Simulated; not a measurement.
# ZrBr: LAPW beside PAW

Aim: solve ZrBr at one geometry with LAPW, all electrons, PAW on the default files and all-electron PAW on datasets made for the crystal, and see where they agree.

Method: DFT PBE, scalar-relativistic.

### 1 The starting structure

It takes space group R-3m (No. 166, trigonal). The conventional cell has a = 3.503 Å, b = 3.503 Å, c = 28.071 Å, α = 90.00°, β = 90.00°, γ = 120.00°. Around Zr (site symmetry 3m) lie 3 Br at 2.74 Å and 3 Zr at 3.13 Å. Br (site symmetry 3m) has 3 Zr at 2.74 Å as nearest neighbours.

Coordinates:

```cif
data_structure
_symmetry_space_group_name_H-M 'P 1'
_symmetry_Int_Tables_number 1
_cell_length_a 9.5731
_cell_length_b 9.5731
_cell_length_c 9.5731
_cell_angle_alpha 21.085
_cell_angle_beta 21.085
_cell_angle_gamma 21.085
_cell_volume 99.44
loop_
_atom_site_label
_atom_site_type_symbol
_atom_site_fract_x
_atom_site_fract_y
_atom_site_fract_z
_atom_site_occupancy
Zr1 Zr 0.20920 0.20920 0.20920 1
Zr2 Zr 0.79080 0.79080 0.79080 1
Br1 Br 0.39170 0.39170 0.39170 1
Br2 Br 0.60830 0.60830 0.60830 1
```

Structure: COD 4343762, as refined from experiment and not relaxed.

Atoms are numbered in the order of the input: Zr1, Zr2, Br3, Br4.

### 2 LAPW, all electrons

input.yaml

```yaml
crystal:
  lattice:
    - [1.7515513874, 1.011258665, 9.357]
    - [-1.7515513874, 1.011258665, 9.357]
    - [0.0, -2.02251733, 9.357]
  atoms:
    - { symbol: Zr, position: [0.2092, 0.2092, 0.2092] }
    - { symbol: Zr, position: [0.7908, 0.7908, 0.7908] }
    - { symbol: Br, position: [0.3917, 0.3917, 0.3917] }
    - { symbol: Br, position: [0.6083, 0.6083, 0.6083] }
kpoints:
  mp_grid: { grid: [9, 9, 9] }
  band_path:
    path:
      - [0.0, 0.0, 0.0]
      - [0.5, 0.5, 0.5]
      - [0.8255465159, 0.1744534841, 0.5]
      - [0.5, -0.1744534841, 0.1744534841]
      - [0.5, 0.0, 0.0]
      - [0.0, 0.0, 0.0]
      - [0.3372267421, -0.3372267421, 0.0]
      - [0.6627732579, 0.0, 0.3372267421]
      - [0.5, 0.0, 0.5]
    npoints: 8
scf:
  occupations: { method: fermi_dirac, width: 0.01 }
hamiltonian:
  xc: pbe
  pseudopotentials: { kind: all_electron, lapw: { basis_error: 0.0005 } }
output:
  forces: true
  stress: true
  eigenvalues: true
  populations: true
  dos: { projected: true, de: 0.2, e_range: [-14, 8] }
```

Log:

```text
Zr: projections on atomic orbitals take those of the free atom 1s2 2s2 2p6 3s2 3p6 3d10 4s2 4p6 4d2 5s2, of charge +0.00 (hamiltonian.pseudopotentials.projection_atoms)
Br: projections on atomic orbitals take those of the free atom 1s2 2s2 2p6 3s2 3p6 3d10 4s2 4p5, of charge +0.00 (hamiltonian.pseudopotentials.projection_atoms)
LAPW: plane waves up to 7.902 Å⁻¹, error target 5.0e-4 eV per atom; small_component_spin mean_spin; Br in spheres of 1.346 Å, 25 of its electrons in bands, Dirac shells []; Zr in spheres of 1.392 Å, 28 of its electrons in bands, Dirac shells []
Engine: dft
Pseudopotentials: kind: all_electron
Pseudopotential: Zr, LAPW, valence charge 28, Koelling and Harmon's equation, gaussian nucleus
Pseudopotential: Br, LAPW, valence charge 25, Koelling and Harmon's equation, gaussian nucleus
Functional definition: PBE
  parameter kappa = 0.804
  parameter beta = 0.06672455060314922
  exchange = pbe_x(kappa = kappa, mu = beta*pi^2/3)
  correlation = pbe_c(beta = beta)
Crystal: 4 atoms, lattice volume = 99.443 Å³
Basis set: ecut = 237.9093500829765 eV, 851 PW (Γ), FFT grids on a1−a3, a2−a3, a3, exchange–correlation at level 2
Bands: 64, of which v1, the nominal top of the filled ones, is band 53 counted from 1 (52 counted from 0)
Symmetry: 12 space group operations
Space group: R-3m (ITA 166), of the structure as read, at distance tolerance 4.6e-5 Å
k-points: 85 of 729
Non-local potential: Zr, projectors of the file, none
Non-local potential: Br, projectors of the file, none
Initial density: superposition of atomic densities (chi_scale 0.1, normalization cell, long waves of neutral atoms (reshape's long-wave potential 5.69 eV rms, cloud 2.95 Å wide))
Initial wavefunctions: plane waves of lowest kinetic energy (no species holds an atomic orbital)
Functional: x = pbe(κ = 0.804, μ = 0.2195149727645171), c = pbe(β = 0.06672455060314922)
iter 1 solved again at ethr=7.23e-3 eV; its pass at ethr=1.00e-1 eV (dr2=7.67e0 eV) is discarded
SCF iter   1: F=—  HF=-337709.872698 eV  |F-HF|=—  |Δ(HF+E_count)|=         —  Δρ=2.92e-2  dr2=7.68e0  ethr=7.23e-3  ⟨swp⟩=2.0  Hψ=32489  notcnv=0
preconditioner: auto → LDOS  [metal: Δε(μ)=0.006 eV  Ē_g=9.224 eV  σ=0.010 eV  W_gap=0.15  n_scr=44 (ndim 8)  ℏωp=17.5 eV  f_vac=0.123  D(μ)=1.56/eV (n_scr^D=4)  β→1.0]
SCF iter   2: F=—  HF=-337710.671513 eV  |F-HF|=—  |Δ(HF+E_count)|=   7.99e-1  Δρ=3.79e-2  dr2=1.15e1  ethr=7.23e-3  ⟨swp⟩=3.2  Hψ=17284  notcnv=0
iter 3 solved again at ethr=6.41e-4 eV; its pass at ethr=7.23e-3 eV (dr2=6.79e-1 eV) is discarded
SCF iter   3: F=—  HF=-337708.626431 eV  |F-HF|=—  |Δ(HF+E_count)|=    2.05e0  Δρ=1.19e-2  dr2=6.79e-1  ethr=6.41e-4  ⟨swp⟩=2.0  Hψ=27212  notcnv=0
SCF iter   4: F=—  HF=-337708.528593 eV  |F-HF|=—  |Δ(HF+E_count)|=   9.78e-2  Δρ=2.35e-3  dr2=1.32e-2  ethr=6.41e-4  ⟨swp⟩=3.0  Hψ=15741  notcnv=0
SCF iter   5: F=—  HF=-337708.520710 eV  |F-HF|=—  |Δ(HF+E_count)|=         —  Δρ=6.25e-4  dr2=5.05e-4  ethr=1.25e-5  ⟨swp⟩=3.0  Hψ=17617  notcnv=0
the basis was enlarged: its passes take 966.2 KiB over the memory plan, 1 of 1 planned eigensolver slots
SCF iter   6: F=—  HF=-337708.520767 eV  |F-HF|=—  |Δ(HF+E_count)|=   5.64e-5  Δρ=2.29e-4  dr2=1.17e-4  ethr=4.77e-7  ⟨swp⟩=3.0  Hψ=16969  notcnv=0
SCF iter   7: F=—  HF=-337708.520689 eV  |F-HF|=—  |Δ(HF+E_count)|=   7.82e-5  Δρ=7.49e-5  dr2=9.81e-6  ethr=1.11e-7  ⟨swp⟩=2.8  Hψ=16239  notcnv=0
SCF iter   8: F=—  HF=-337708.520688 eV  |F-HF|=—  |Δ(HF+E_count)|=   9.00e-7  Δρ=2.34e-5  dr2=5.62e-7  ethr=9.25e-9  ⟨swp⟩=2.0  Hψ=16154  notcnv=0
SCF iter   9: F=-337708.520687 eV  HF=-337708.520687 eV  |F-HF|=3.72e-8  |Δ(HF+E_count)|=   3.29e-7  Δρ=6.53e-6  dr2=3.78e-8  ethr=5.30e-10  ⟨swp⟩=3.0  Hψ=16323  notcnv=0
SCF 1 converged in 9 iterations: F = -337708.520687 eV  dr2 = 3.78e-8
NSCF: frozen V_eff on 65 k-points
SCF converged after 9 iterations
Free energy (F): -337708.520687 eV
Harris-Foulkes:  -337708.520687 eV  (|F-HF|=3.72e-8)
Internal energy: -337708.520077 eV  (E = F + TS)
E sigma→0 (E₀):  -337708.520382 eV
Entropy (-TS):   -0.000611 eV (-0.153 meV/atom)
Fermi energy:    12.518942 eV
--- Per-component energies (eV) ---
  E_band       = -10709.999386
  E_kinetic    = 347721.357966
  E_xc         = -11245.618286
  E_electrostatic = -674184.259757  (all electrons and nuclei)
  E_smearing   = -0.000611  (= −TS)
  E_closure    = 0.000000  (closes the sum)
  E_atoms      = -337686.678919  (free atoms, spherical and without spin; not in F)
  Σ components = -337708.520687   (vs F -337708.520687, Δ=0.00e0)
  Basis errors (estimates in eV, not in F): energy 2.2e-4 per atom: plane waves 2.0e-4 (1.1e-4 summed), levels above the bands 2.1e-274, relativity 4.9e-8, radial functions 2.2e-5, core shells 7.7e-7; eigenvalues (radial functions only) 4.3e-7; not estimated: angular momenta, meshes, grids; target (lapw.basis_error) 5.0e-4; muffin-tin radii Br 1.346 Å, Zr 1.392 Å
--- Forces (eV/Å), atoms counted from 1 ---
  atom   1  Zr    -0.00000000     0.00000000    -0.66339168
  atom   2  Zr     0.00000000    -0.00000000     0.66339168
  atom   3  Br    -0.00000000     0.00000000    -0.29580387
  atom   4  Br     0.00000000    -0.00000000     0.29580387
  max |Σ_I F_I| component: 0.00e0 eV/Å
--- Stress (GPa, compression-positive) ---
        2.260789       0.000000       0.000000
        0.000000       2.260789       0.000000
        0.000000       0.000000       2.480796
  P = ⅓ Tr σ = 2.3341 GPa (23.341 kbar)
--- Band table (eV; the first three rows and the last of 85) ---
  k-point 0: bands = ["-299.9333", "-299.9333", "-299.9128", "-299.9128", "-299.9128", "-299.9128", "-221.5522", "-221.5522", "-157.0848", "-157.0848", "-157.0848", "-157.0848", "-157.0823", "-157.0823", "-157.0660", "-157.0660", "-157.0659", "-157.0659", "-156.9759", "-156.9759", "-156.9648", "-156.9648", "-156.9648", "-156.9648", "-50.2716", "-50.2716", "-50.2709", "-50.2709", "-50.2709", "-50.2709", "-50.2604", "-50.2604", "-50.2604", "-50.2604", "-37.0482", "-36.9621", "-15.3870", "-14.9263", "-14.8929", "-14.8929", "-14.7866", "-14.7866", "-4.9964", "-4.7850", "5.5725", "6.8562", "8.7281", "8.7281", "8.8924", "8.8924", "9.8811", "11.0833", "12.7749", "12.7749", "13.1010", "13.3965", "13.3965", "14.1418", "14.1418", "15.6069", "15.6069", "15.9973", "16.6150", "19.5885"]
  k-point 1: bands = ["-299.9333", "-299.9333", "-299.9128", "-299.9128", "-299.9128", "-299.9128", "-221.5522", "-221.5522", "-157.0848", "-157.0848", "-157.0848", "-157.0848", "-157.0823", "-157.0823", "-157.0660", "-157.0660", "-157.0659", "-157.0659", "-156.9759", "-156.9759", "-156.9648", "-156.9648", "-156.9648", "-156.9648", "-50.2716", "-50.2716", "-50.2709", "-50.2709", "-50.2709", "-50.2709", "-50.2604", "-50.2604", "-50.2603", "-50.2603", "-37.0422", "-36.9607", "-15.3699", "-14.9987", "-14.9064", "-14.8647", "-14.8242", "-14.7915", "-4.9214", "-4.7252", "5.7355", "6.9466", "8.2030", "8.2757", "8.6319", "8.8127", "10.1406", "11.0211", "12.4312", "12.8154", "13.1961", "13.5227", "13.5505", "14.0630", "14.3409", "15.3214", "15.7166", "16.7279", "17.6709", "19.6996"]
  k-point 2: bands = ["-299.9333", "-299.9333", "-299.9128", "-299.9128", "-299.9128", "-299.9128", "-221.5522", "-221.5522", "-157.0848", "-157.0848", "-157.0848", "-157.0848", "-157.0823", "-157.0823", "-157.0660", "-157.0660", "-157.0659", "-157.0659", "-156.9759", "-156.9759", "-156.9648", "-156.9648", "-156.9648", "-156.9648", "-50.2715", "-50.2715", "-50.2710", "-50.2709", "-50.2709", "-50.2709", "-50.2604", "-50.2604", "-50.2602", "-50.2602", "-37.0264", "-36.9579", "-15.3293", "-15.1140", "-14.9391", "-14.9246", "-14.8506", "-14.8051", "-4.7244", "-4.5680", "6.1318", "7.0574", "7.1812", "7.2493", "8.4114", "8.5866", "10.4070", "10.9353", "11.8657", "13.0320", "13.0487", "13.8807", "13.9928", "14.1156", "14.7974", "15.7870", "15.9176", "17.6363", "18.8797", "19.5076"]
  k-point 84: bands = ["-299.9333", "-299.9333", "-299.9128", "-299.9128", "-299.9128", "-299.9128", "-221.5522", "-221.5522", "-157.0848", "-157.0848", "-157.0848", "-157.0848", "-157.0823", "-157.0823", "-157.0660", "-157.0660", "-157.0659", "-157.0659", "-156.9759", "-156.9759", "-156.9648", "-156.9648", "-156.9648", "-156.9648", "-50.2716", "-50.2716", "-50.2709", "-50.2709", "-50.2709", "-50.2709", "-50.2604", "-50.2604", "-50.2603", "-50.2603", "-37.0422", "-36.9607", "-15.3698", "-14.9988", "-14.9064", "-14.8647", "-14.8242", "-14.7915", "-4.9013", "-4.7465", "5.9729", "6.5443", "8.2336", "8.3331", "8.7134", "8.7257", "10.5577", "10.7569", "12.4029", "12.8050", "13.2647", "13.3143", "13.6028", "14.0693", "14.3313", "15.5666", "15.6844", "16.4068", "17.9317", "19.4570"]
--- Löwdin populations: 4 sites ---
  site symbol       q [e]
     0     Zr     39.7337
     1     Zr     39.7337
     2     Br     35.1295
     3     Br     35.1295
  spilling = 0.001824 (of n_electrons = 150.000000)
```

Wall time 69 s (1 thread, shared host).

Read from it: pressure 2.33 GPa; no gap; largest force 0.663 eV/Å.

At the corners of the path (eV, zero at the Fermi level):

```csv
point,band 50,band 51,band 52,band 53,band 54,band 55,band 56
Γ,-3.63,-2.64,-1.44,0.26,0.26,0.58,0.88
T,-3.70,-1.98,-1.88,0.24,0.24,0.60,0.91
H2,-5.18,-1.75,-1.07,-1.06,0.94,1.34,1.91
H0,-5.18,-1.75,-1.07,-1.06,0.94,1.34,1.91
L,-4.41,-2.06,-1.26,-1.17,-0.01,1.01,2.92
Γ,-3.63,-2.64,-1.44,0.26,0.26,0.58,0.88
S0,-5.18,-1.75,-1.07,-1.06,0.96,1.32,1.92
S2,-5.18,-1.75,-1.07,-1.06,0.96,1.32,1.92
F,-4.32,-2.21,-1.15,-1.04,0.00,0.92,3.04
```

States per cell in windows of 1 eV (zero at the Fermi level; grid of 0.20 eV, so sharp peaks spill over the borders):

```csv
from,to,total,Zr 4d,Br 4p,Zr 5s
-8,-7,0.00,0.00,0.00,0.00
-7,-6,3.28,0.33,2.74,0.15
-6,-5,4.55,0.53,3.62,0.25
-5,-4,3.37,0.44,2.83,0.05
-4,-3,0.80,0.11,0.68,0.00
-3,-2,0.27,0.09,0.06,0.10
-2,-1,3.88,2.82,0.36,0.53
-1,0,1.78,1.43,0.13,0.11
0,1,3.16,2.80,0.20,0.03
1,2,3.81,3.20,0.39,0.05
2,3,2.89,2.42,0.21,0.06
3,4,4.88,4.00,0.31,0.17
4,5,2.03,0.67,0.13,0.57
```

[end of part 1 of 2]
